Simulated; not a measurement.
# GeSb2Te4: N on a Te site

Aim: put N on a Te site into a supercell of GeSb2Te4 (R3m host), relax it, and see where its spin, its levels and any extra charge sit.

Program: an electronic-structure code. Level of theory: DFT PBE, scalar-relativistic, plane waves, PAW. These are calculated values, not measurements.

### Step 1. The structure to begin with

It takes space group R3m (No. 160, trigonal). Conventional cell: a = 4.309 Å, b = 4.309 Å, c = 41.691 Å, α = 90.00°, β = 90.00°, γ = 120.00°. Ge (site symmetry 3m) has 6 Te at 2.86 to 3.32 Å in its first shell of neighbours. Around Sb (site symmetry 3m) lie 6 Te at 3.02 to 3.21 Å. Around Sb (site symmetry 3m) lie 6 Te at 3.03 to 3.16 Å. Te (site symmetry 3m) is surrounded by 3 Ge at 2.86 Å. Te (site symmetry 3m) is surrounded by 3 Sb at 3.02 Å. Around Te (site symmetry 3m) lie 6 Sb at 3.16 to 3.21 Å. Te (site symmetry 3m) has 3 Sb at 3.03 Å and 3 Ge at 3.32 Å in its first shell of neighbours.

Coordinates:

```
CELL_PARAMETERS angstrom
8.61892 0.00000 0.00000
-2.15473 -1.24403 -13.89708
0.00000 14.92841 0.00000
ATOMIC_POSITIONS crystal
Ge 0.57216 0.28863 0.85739
Ge 0.32216 0.28863 0.60739
Ge 0.07216 0.28863 0.35739
Ge 0.82216 0.28863 0.10739
Ge 0.07216 0.28863 0.85739
Ge 0.82216 0.28863 0.60739
Ge 0.57216 0.28863 0.35739
Ge 0.32216 0.28863 0.10739
Sb 0.68010 0.72042 0.89337
Sb 0.43010 0.72042 0.64337
Sb 0.18010 0.72042 0.39337
Sb 0.93010 0.72042 0.14337
Sb 0.18010 0.72042 0.89337
Sb 0.93010 0.72042 0.64337
Sb 0.68010 0.72042 0.39337
Sb 0.43010 0.72042 0.14337
Sb 0.25151 0.00604 0.75050
Sb 0.00151 0.00604 0.50050
Sb 0.75151 0.00604 0.25050
Sb 0.50151 0.00604 0.00050
Sb 0.75151 0.00604 0.75050
Sb 0.50151 0.00604 0.50050
Sb 0.25151 0.00604 0.25050
Sb 0.00151 0.00604 0.00050
Te 0.34767 0.39069 0.78256
Te 0.09767 0.39069 0.53256
Te 0.84767 0.39069 0.28256
Te 0.59767 0.39069 0.03256
Te 0.84767 0.39069 0.78256
Te 0.59767 0.39069 0.53256
Te 0.34767 0.39069 0.28256
Te 0.09767 0.39069 0.03256
Te 0.89938 0.59751 0.96646
Te 0.64938 0.59751 0.71646
Te 0.39938 0.59751 0.46646
Te 0.14938 0.59751 0.21646
Te 0.39938 0.59751 0.96646
Te 0.14938 0.59751 0.71646
Te 0.89938 0.59751 0.46646
Te 0.64938 0.59751 0.21646
Te 0.46647 0.86589 0.82216
Te 0.21647 0.86589 0.57216
Te 0.96647 0.86589 0.32216
Te 0.71647 0.86589 0.07216
Te 0.96647 0.86589 0.82216
Te 0.71647 0.86589 0.57216
Te 0.46647 0.86589 0.32216
Te 0.21647 0.86589 0.07216
Te 0.78271 0.13084 0.92757
Te 0.53271 0.13084 0.67757
Te 0.28271 0.13084 0.42757
Te 0.03271 0.13084 0.17757
Te 0.28271 0.13084 0.92757
Te 0.03271 0.13084 0.67757
Te 0.78271 0.13084 0.42757
Te 0.53271 0.13084 0.17757
```

The runs take a perfect supercell of 56 atoms; the defect goes to fractional position (0.348, 0.391, 0.783).

### Step 2. The perfect supercell

input.yaml reads:

```yaml
crystal:
  lattice:
    - [8.61892, 0.0, -1.0e-06]
    - [-2.15473, -1.244034, -13.897081]
    - [0.0, 14.928408, -1.0e-06]
  atoms:
    - { symbol: Ge, position: [0.572158, 0.288631, 0.857386] }
    - { symbol: Ge, position: [0.322158, 0.288631, 0.607386] }
    - { symbol: Ge, position: [0.072158, 0.288631, 0.357386] }
    - { symbol: Ge, position: [0.822158, 0.288631, 0.107386] }
    - { symbol: Ge, position: [0.072158, 0.288631, 0.857386] }
    - { symbol: Ge, position: [0.822158, 0.288631, 0.607386] }
    - { symbol: Ge, position: [0.572158, 0.288631, 0.357386] }
    - { symbol: Ge, position: [0.322158, 0.288631, 0.107386] }
    - { symbol: Sb, position: [0.680104, 0.720416, 0.893368] }
    - { symbol: Sb, position: [0.430104, 0.720416, 0.643368] }
    - { symbol: Sb, position: [0.180104, 0.720416, 0.393368] }
    - { symbol: Sb, position: [0.930104, 0.720416, 0.143368] }
    - { symbol: Sb, position: [0.180104, 0.720416, 0.893368] }
    - { symbol: Sb, position: [0.930104, 0.720416, 0.643368] }
    - { symbol: Sb, position: [0.680104, 0.720416, 0.393368] }
    - { symbol: Sb, position: [0.430104, 0.720416, 0.143368] }
    - { symbol: Sb, position: [0.251509, 0.006036, 0.750503] }
    - { symbol: Sb, position: [0.001509, 0.006036, 0.500503] }
    - { symbol: Sb, position: [0.751509, 0.006036, 0.250503] }
    - { symbol: Sb, position: [0.501509, 0.006036, 0.000503] }
    - { symbol: Sb, position: [0.751509, 0.006036, 0.750503] }
    - { symbol: Sb, position: [0.501509, 0.006036, 0.500503] }
    - { symbol: Sb, position: [0.251509, 0.006036, 0.250503] }
    - { symbol: Sb, position: [0.001509, 0.006036, 0.000503] }
    - { symbol: Te, position: [0.347673, 0.390692, 0.782558] }
    - { symbol: Te, position: [0.097673, 0.390692, 0.532558] }
    - { symbol: Te, position: [0.847673, 0.390692, 0.282558] }
    - { symbol: Te, position: [0.597673, 0.390692, 0.032558] }
    - { symbol: Te, position: [0.847673, 0.390692, 0.782558] }
    - { symbol: Te, position: [0.597673, 0.390692, 0.532558] }
    - { symbol: Te, position: [0.347673, 0.390692, 0.282558] }
    - { symbol: Te, position: [0.097673, 0.390692, 0.032558] }
    - { symbol: Te, position: [0.899377, 0.597507, 0.966459] }
    - { symbol: Te, position: [0.649377, 0.597507, 0.716459] }
    - { symbol: Te, position: [0.399377, 0.597507, 0.466459] }
    - { symbol: Te, position: [0.149377, 0.597507, 0.216459] }
    - { symbol: Te, position: [0.399377, 0.597507, 0.966459] }
    - { symbol: Te, position: [0.149377, 0.597507, 0.716459] }
    - { symbol: Te, position: [0.899377, 0.597507, 0.466459] }
    - { symbol: Te, position: [0.649377, 0.597507, 0.216459] }
    - { symbol: Te, position: [0.466473, 0.865892, 0.822158] }
    - { symbol: Te, position: [0.216473, 0.865892, 0.572158] }
    - { symbol: Te, position: [0.966473, 0.865892, 0.322158] }
    - { symbol: Te, position: [0.716473, 0.865892, 0.072158] }
    - { symbol: Te, position: [0.966473, 0.865892, 0.822158] }
    - { symbol: Te, position: [0.716473, 0.865892, 0.572158] }
    - { symbol: Te, position: [0.466473, 0.865892, 0.322158] }
    - { symbol: Te, position: [0.216473, 0.865892, 0.072158] }
    - { symbol: Te, position: [0.78271, 0.130839, 0.92757] }
    - { symbol: Te, position: [0.53271, 0.130839, 0.67757] }
    - { symbol: Te, position: [0.28271, 0.130839, 0.42757] }
    - { symbol: Te, position: [0.03271, 0.130839, 0.17757] }
    - { symbol: Te, position: [0.282709, 0.130837, 0.92757] }
    - { symbol: Te, position: [0.032709, 0.130837, 0.67757] }
    - { symbol: Te, position: [0.782709, 0.130837, 0.42757] }
    - { symbol: Te, position: [0.532709, 0.130837, 0.17757] }
basis:
  ecutwfc: 420
  fft_grid_basis: typed
kpoints:
  mp_grid: { grid: [2, 1, 1] }
hamiltonian:
  xc: pbe
  pseudopotentials: { kind: paw }
scf:
  occupations: { method: gaussian, width: 0.05 }
output:
  forces: true
  stress: false
  eigenvalues: true
  bader: false
  write_density: true
  volumetric_format: npy
```

On the command line:

```
> dft run input.yaml --threads 8 --pin off --max-ram 16384MiB --backend cpu --events-out ev --progress --plain --runs-dir out
```

What it wrote, cut to the lines that bear on the results:

```text
Warning: the atoms were moved onto the symmetric positions of the space group found under crystal.symmetry.tolerance 1.0e-5 (fractional; no operation is sought that the atoms, as they stand in a round, miss by more than twice it, and no atom is moved by as much as it), and the run uses [...]
Warning: RAYON_NUM_THREADS=8 ignored (pool sized by the plan → 8); use --threads N
[...]
Pseudopotentials: kind: paw
Pseudopotential: Ge, paw, valence charge 14, recommended cutoff 420 eV (normal), Ge.paw
Pseudopotential: Sb, paw, valence charge 15, recommended cutoff 420 eV (normal), Sb.paw
Pseudopotential: Te, paw, valence charge 16, recommended cutoff 420 eV (normal), Te.paw
Functional definition: PBE
[...]
Crystal: 56 atoms, lattice volume = 1788.092 Å³
[...]
k-points: 2
[...]
SCF iter   1: F=—  HF=-361476.331259 eV  |F-HF|=—  |Δ(HF+E_count)|=         —  Δρ=1.73e-3  dr2=1.25e-1  ethr=1.77e-3  ⟨swp⟩=6.0  Hψ=3811  notcnv=0  defer=14
[...]
SCF iter  10: F=-361476.283179 eV  HF=-361476.283179 eV  |F-HF|=1.48e-8  |Δ(HF+E_count)|=   1.13e-7  Δρ=9.08e-7  dr2=2.26e-8  ethr=1.16e-11  ⟨swp⟩=11.0  Hψ=4569  notcnv=0
[...]
SCF converged after 10 iterations
Free energy (F): -361476.283179 eV
[...]
E sigma→0 (E₀):  -361476.283179 eV
Fermi energy:    8.887220 eV
[...]
--- Forces (eV/Å), atoms counted from 1 ---
  atom   1  Ge     0.01583950    -0.03312005    -0.06033516
  atom   2  Ge     0.01583950    -0.03312005    -0.06033516
  atom   3  Ge     0.01583950    -0.03312005    -0.06033516
  atom   4  Ge     0.01583950    -0.03312005    -0.06033516
  atom   5  Ge     0.01583950    -0.03312005    -0.06033516
  atom   6  Ge     0.01583950    -0.03312005    -0.06033516
  atom   7  Ge     0.01583950    -0.03312005    -0.06033516
  atom   8  Ge     0.01583950    -0.03312005    -0.06033516
[...]
--- Band table (eV) ---
[...]
```

It took 56 s on 8 threads of Arm Neoverse V1, shared host; peak memory 7.6 GiB.

### Step 3. Relaxing the defect cell

Atoms within 3.2 Å of the site are nudged at random by about 0.03 Å, and the nearest get small starting moments, so that symmetry and spin can break.

Changes to input.yaml since step 2:

```diff
@@ -6,7 +6,7 @@
   atoms:
-    - { symbol: Ge, position: [0.572158, 0.288631, 0.857386] }
-    - { symbol: Ge, position: [0.322158, 0.288631, 0.607386] }
+    - { symbol: Ge, position: [0.5757946571, 0.286092069, 0.8603797771], spin: 0.5 }
+    - { symbol: Ge, position: [0.3220861597, 0.2882779454, 0.6054299692], spin: 0.5 }
     - { symbol: Ge, position: [0.072158, 0.288631, 0.357386] }
     - { symbol: Ge, position: [0.822158, 0.288631, 0.107386] }
-    - { symbol: Ge, position: [0.072158, 0.288631, 0.857386] }
+    - { symbol: Ge, position: [0.0688276322, 0.2886052199, 0.8554145947], spin: 0.5 }
     - { symbol: Ge, position: [0.822158, 0.288631, 0.607386] }
@@ -30,3 +30,3 @@
     - { symbol: Sb, position: [0.001509, 0.006036, 0.000503] }
-    - { symbol: Te, position: [0.347673, 0.390692, 0.782558] }
+    - { symbol: "N", position: [0.347849621, 0.389882733, 0.783729619], spin: 0.5 }
     - { symbol: Te, position: [0.097673, 0.390692, 0.532558] }
@@ -62,2 +62,4 @@
     - { symbol: Te, position: [0.532709, 0.130837, 0.17757] }
+magnetization:
+  spin_polarized: true
 basis:
@@ -75,5 +77,10 @@
   stress: false
-  eigenvalues: true
+  eigenvalues: false
   bader: false
-  write_density: true
+  write_density: false
   volumetric_format: npy
+  populations: true
+relax:
+  adjacent_minimum: "off"
+  max_steps: 30
+  f_tol: 0.05
```

On the command line:

```
> dft run input.yaml --threads 8 --pin off --max-ram 16384MiB --backend cpu --events-out ev --progress --plain --runs-dir out
```

What it wrote:

```text
settings of this run that can trade accuracy for cost: output.eigenvalues: false. Do not mix this run's numbers with those of runs without the same settings; the input reference describes each key
Warning: RAYON_NUM_THREADS=8 ignored (pool sized by the plan → 8); use --threads N
Engine: dft, aarch64-unknown-linux-gnu
[... 3 set-up lines as earlier in the session ...]
Pseudopotential: N, paw, valence charge 5, recommended cutoff 420 eV (normal), N.paw
[... 2 set-up lines as earlier in the session ...]
  parameter kappa = 0.804
  parameter beta = 0.06672455060314922
  exchange = pbe_x(kappa = kappa, mu = beta*pi^2/3)
  correlation = pbe_c(beta = beta)
Crystal: 56 atoms, lattice volume = 1788.092 Å³
Basis set: ecut = 420 eV, 34933 PW (Γ), exchange–correlation on 120×192×200 points (8 copies of the dense FFT grid, shifted against one another)
Bands: 513, of which v1, the nominal top of the filled ones, is band 427 counted from 1 (426 counted from 0)
Symmetry: 1 space group operations
Space group: P1 (ITA 1), of the structure as read, at distance tolerance 1.2e-4 Å
Magnetic group: BNS 1.1 (UNI 1), of the structure as read, at distance tolerance 1.2e-4 Å
k-points: 2
Non-local potential: Ge, projectors of the file, l = 0: 2, l = 1: 2, l = 2: 3, l = 3: 1
Non-local potential: Sb, projectors of the file, l = 0: 2, l = 1: 2, l = 2: 2, l = 3: 2
Non-local potential: N, projectors of the file, l = 0: 2, l = 1: 2, l = 2: 1
Non-local potential: Te, projectors of the file, l = 0: 2, l = 1: 2, l = 2: 2, l = 3: 2
PAW form: soft (Blöchl's): semilocal exchange-correlation on the pseudo side does not see the compensation charge
PAW one-centre angular grid: Ge, 590 points (default); XC on 64 Gauss nodes
PAW one-centre angular grid: Sb, 590 points (default); XC on 64 Gauss nodes
PAW one-centre angular grid: N, 110 points (default); XC on 64 Gauss nodes
PAW one-centre angular grid: Te, 590 points (default); XC on 64 Gauss nodes
Starting moments: Σ|m| = 2 μB on 4 of 56 sites
Initial wavefunctions: pseudopotential atomic-orbital guess
Functional: x = pbe(κ = 0.804, μ = 0.2195149727645171), c = pbe(β = 0.06672455060314922)
SCF iter   1: F=—  HF=-354877.687196 eV  |F-HF|=—  |Δ(HF+E_count)|=         —  Δρ=1.86e-2 (↑1.79e-2 ↓1.86e-2)  dr2=5.99e1  dr2_m=1.45e0  M=1.406 μB ∫|m|=1.557 μB  β_m=0.30  ethr=3.10e-3  ⟨swp⟩=6.0  Hψ=7558  notcnv=0  defer=30
preconditioner: auto → Kerker (q_TF=auto, 2.412 Å⁻¹)  [metal: Δε(μ)=0.006 eV  Ē_g=8.116 eV  σ=0.050 eV  W_gap=0.07  n_scr=428 (ndim 8)  ℏωp=15.3 eV  f_vac=0.014  D(μ)=30.83/eV (n_scr^D=164)]
spin=Collinear: Kerker preconditioning applied to the charge; magnetization (m = ρ↑ − ρ↓) channel mixes plain (no charge-response kernel on spin).
SCF iter   2: F=—  HF=-354876.265168 eV  |F-HF|=—  |Δ(HF+E_count)|=    1.42e0  Δρ=1.47e-2 (↑1.32e-2 ↓1.47e-2)  dr2=2.10e1  dr2_m=7.77e-1  M=0.006 μB ∫|m|=0.557 μB  β_m=0.30  ethr=3.10e-3  ⟨swp⟩=2.2  Hψ=2989  notcnv=0  defer=209
preconditioner: auto → Resta (q_TF=auto, 2.412 Å⁻¹)  ε∞=4.6  [insulator: Δε(μ)=0.185 eV  Ē_g=8.103 eV  σ=0.050 eV  W_gap=0.99  n_scr=428 (ndim 8)  ℏωp=15.3 eV  f_vac=0.013  D(μ)=0.49/eV (n_scr^D=0)  ε∞_Penn≈4.6]
spin=Collinear: Resta preconditioning applied to the charge; magnetization (m = ρ↑ − ρ↓) channel mixes plain (no charge-response kernel on spin).
SCF iter   3: F=—  HF=-354874.672325 eV  |F-HF|=—  |Δ(HF+E_count)|=    1.59e0  Δρ=8.48e-3 (↑6.79e-3 ↓8.48e-3)  dr2=4.26e0  dr2_m=4.46e-1  M=0.999 μB ∫|m|=1.150 μB  β_m=0.30  ethr=2.47e-3  ⟨swp⟩=2.2  Hψ=2914  notcnv=0  defer=228
SCF iter   4: F=—  HF=-354874.371163 eV  |F-HF|=—  |Δ(HF+E_count)|=   3.01e-1  Δρ=5.12e-3 (↑4.29e-3 ↓5.12e-3)  dr2=6.84e-1  dr2_m=2.59e-1  M=0.997 μB ∫|m|=1.234 μB  β_m=0.30  ethr=4.99e-4  ⟨swp⟩=2.2  Hψ=2212  notcnv=0  defer=308
[... 138 lines left out ...]
    - { symbol: Te, position: [0.5911426615473865, 0.395693248290488, 0.5353853471618713] }
    - { symbol: Te, position: [0.3455157703866492, 0.3952921178471396, 0.2866353989642623] }
    - { symbol: Te, position: [0.10216453601607911, 0.3901053187116549, 0.028628571508162347] }
    - { symbol: Te, position: [0.8980771887865951, 0.5930411684330162, 0.9673403087362628] }
    - { symbol: Te, position: [0.6497241969631521, 0.5946633341845474, 0.7180237783118006] }
    - { symbol: Te, position: [0.4008663318723563, 0.595013019828195, 0.4688544646494763] }
    - { symbol: Te, position: [0.15056243963088614, 0.5960202740447192, 0.21793588997412267] }
    - { symbol: Te, position: [0.40009576021867277, 0.5950321015537838, 0.9681532024725895] }
    - { symbol: Te, position: [0.14905430329244848, 0.5936516936189339, 0.7188530872391902] }
    - { symbol: Te, position: [0.9007655928418161, 0.5946093431080892, 0.467572220892531] }
    - { symbol: Te, position: [0.6505159900980011, 0.5950235104131678, 0.21648445210353126] }
    - { symbol: Te, position: [0.4654823343518592, 0.8650475695222983, 0.8232529042266539] }
    - { symbol: Te, position: [0.21595634235618952, 0.8655149717585809, 0.5726773525992044] }
    - { symbol: Te, position: [0.9668777893824744, 0.8662783755510983, 0.3221490097590305] }
    - { symbol: Te, position: [0.7189942203803144, 0.8674888295140412, 0.07295072309239647] }
    - { symbol: Te, position: [0.96679573735439, 0.8657816168032901, 0.8234313216573973] }
    - { symbol: Te, position: [0.7158578292652937, 0.8634883007452092, 0.5724045113579215] }
    - { symbol: Te, position: [0.46721586991997754, 0.8661143509368022, 0.32211812177841237] }
    - { symbol: Te, position: [0.21840331819232459, 0.8670564321646721, 0.07358404209721296] }
    - { symbol: Te, position: [0.7857478242422178, 0.13387323198462364, 0.9279813739996722] }
    - { symbol: Te, position: [0.5328275439467509, 0.13086586886726392, 0.6780220994335553] }
    - { symbol: Te, position: [0.28251694184279375, 0.13333890110063892, 0.42888636563001964] }
    - { symbol: Te, position: [0.03398141082143383, 0.1340676916212278, 0.1779517050997357] }
    - { symbol: Te, position: [0.28468136564876695, 0.13409505724605086, 0.9279299306663064] }
    - { symbol: Te, position: [0.029289232955982406, 0.12924051808243764, 0.6775095392693349] }
    - { symbol: Te, position: [0.7829711986664584, 0.13304942797253275, 0.4278225498255499] }
    - { symbol: Te, position: [0.5356140271552188, 0.1347512298750932, 0.17632315775096255] }
--- Löwdin populations: 56 sites ---
  site symbol       q [e]    m [muB]
     0     Ge     13.7850     0.0000
     1     Ge     13.7911     0.0000
     2     Ge     14.1151     0.0000
     3     Ge     14.1060     0.0000
     4     Ge     13.7637     0.0000
     5     Ge     14.1323     0.0000
     6     Ge     14.1160    -0.0000
     7     Ge     14.1215     0.0000
     8     Sb     14.7427    -0.0000
     9     Sb     14.7496    -0.0000
    10     Sb     14.7418    -0.0000
    11     Sb     14.7366    -0.0000
    12     Sb     14.7428    -0.0000
    13     Sb     14.7132    -0.0000
    14     Sb     14.7403    -0.0000
    15     Sb     14.7270    -0.0000
    16     Sb     14.7158     0.0000
    17     Sb     14.7223     0.0000
    18     Sb     14.7201     0.0000
    19     Sb     14.7136     0.0000
    20     Sb     14.7219     0.0000
    21     Sb     14.7249     0.0000
    22     Sb     14.7081     0.0000
    23     Sb     14.7095     0.0000
    24      N      5.7328    -0.0000
    25     Te     15.9759     0.0000
    26     Te     15.9497    -0.0000
    27     Te     16.0018    -0.0000
    28     Te     16.0623    -0.0000
    29     Te     15.9814     0.0000
    30     Te     15.9194    -0.0000
    31     Te     16.0152    -0.0000
    32     Te     16.0040     0.0000
    33     Te     16.0069     0.0000
    34     Te     16.0111     0.0000
    35     Te     16.0114     0.0000
    36     Te     16.0191     0.0000
    37     Te     16.0184     0.0000
    38     Te     15.9974     0.0000
    39     Te     16.0233     0.0000
    40     Te     16.1981     0.0000
    41     Te     16.1964     0.0000
    42     Te     16.1906    -0.0000
    43     Te     16.1973    -0.0000
    44     Te     16.1949     0.0000
    45     Te     16.2054    -0.0000
    46     Te     16.1948    -0.0000
    47     Te     16.2074    -0.0000
    48     Te     16.0313    -0.0000
    49     Te     15.9878    -0.0000
    50     Te     16.0235    -0.0000
    51     Te     16.0066    -0.0000
    52     Te     16.0031    -0.0000
    53     Te     15.9980    -0.0000
    54     Te     15.9967    -0.0000
    55     Te     16.0003    -0.0000
  spilling = 0.002435 (of n_electrons = 853.000000)
settings of this run that can trade accuracy for cost: output.eigenvalues: false. Do not mix this run's numbers with those of runs without the same settings; the input reference describes each key
```

It took 11 min on 8 threads of Arm Neoverse V1, shared host; peak memory 12 GiB.

```
step  energy from step 1 (eV)  largest force component (eV/Å)
   1                    0.000                           1.808
   2                   -0.738                           1.738
   3                   -1.458                           1.252
   4                   -2.396                           1.422
   5                   -3.226                           1.068
   6                   -3.412                           1.354
   7                   -3.558                           0.565
   8                   -3.612                           0.136
   9                   -3.626                           0.046
```

(Continued in part 2 of 3.)
